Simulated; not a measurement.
Program: an electronic-structure code.

Input file:

```yaml
crystal:
  lattice:
    - [5.616035, 0.0, 0.0]
    - [0.0, 5.616035, 0.0]
    - [0.0, 0.0, 5.616035]
  atoms:
    - { symbol: Ca, position: [-0.01951793, -0.10155463, 0.01940059] }
    - { symbol: F, position: [0.32166561, 0.31434364, 0.3841081] }
    - { symbol: F, position: [0.81210223, 0.67607513, 0.68542587] }
    - { symbol: Ca, position: [0.51240843, 0.44279102, -0.04668307] }
    - { symbol: F, position: [0.86502192, 0.60852587, 0.18659414] }
    - { symbol: F, position: [0.31670055, 0.14242665, 0.80106152] }
    - { symbol: Ca, position: [0.45331982, -0.10370014, 0.53877622] }
    - { symbol: F, position: [0.78323058, 0.19616437, 0.76998913] }
    - { symbol: F, position: [0.30593937, 0.87073092, 0.21492858] }
    - { symbol: Ca, position: [-0.0549994, 0.38488523, 0.46969571] }
    - { symbol: F, position: [0.27304548, 0.6812852, 0.79833276] }
    - { symbol: F, position: [0.76434535, 0.15973878, 0.24102176] }
basis:
  ecutwfc: 420.0
kpoints:
  mp_grid: { grid: [3, 3, 3] }
hamiltonian:
  xc: pbesol
scf:
  occupations: { method: fermi_dirac, width: 0.17 }
  lower_state_search: "off"
  max_iter: 85
md:
  timestep: 2
  n_steps: 25
  ensemble: nve
  temperature: 1400.0
  initial_velocities: maxwell_boltzmann
  seed: 992724
  friction: 0.01
  pressure: 5.0
  fix_cell: [angles]
```

Command:

```bash
$ dft run input.yaml --threads 2 --pin off --max-ram 5120MiB --backend cpu --events-out ev --progress --plain --runs-dir out
```

Problem. What does the program answer?

Solution. The program refused the input.

```
Error: 3 input errors — fix all and re-run
  1. invalid value for `md.friction`: only applies to ensemble: nvt_langevin or npt_langevin — drop it or switch ensemble
  2. invalid value for `md.pressure`: only applies to ensemble: npt_langevin — drop it or switch ensemble
  3. invalid value for `md.fix_cell`: only applies to ensemble: npt_langevin — drop it or switch ensemble
```

Run time: the PBEsol dynamics run behind this (12 atoms in its input) lasted 0.02 s of wall time on 2 threads of Arm Neoverse V1. The host was shared, and the program was a development build.
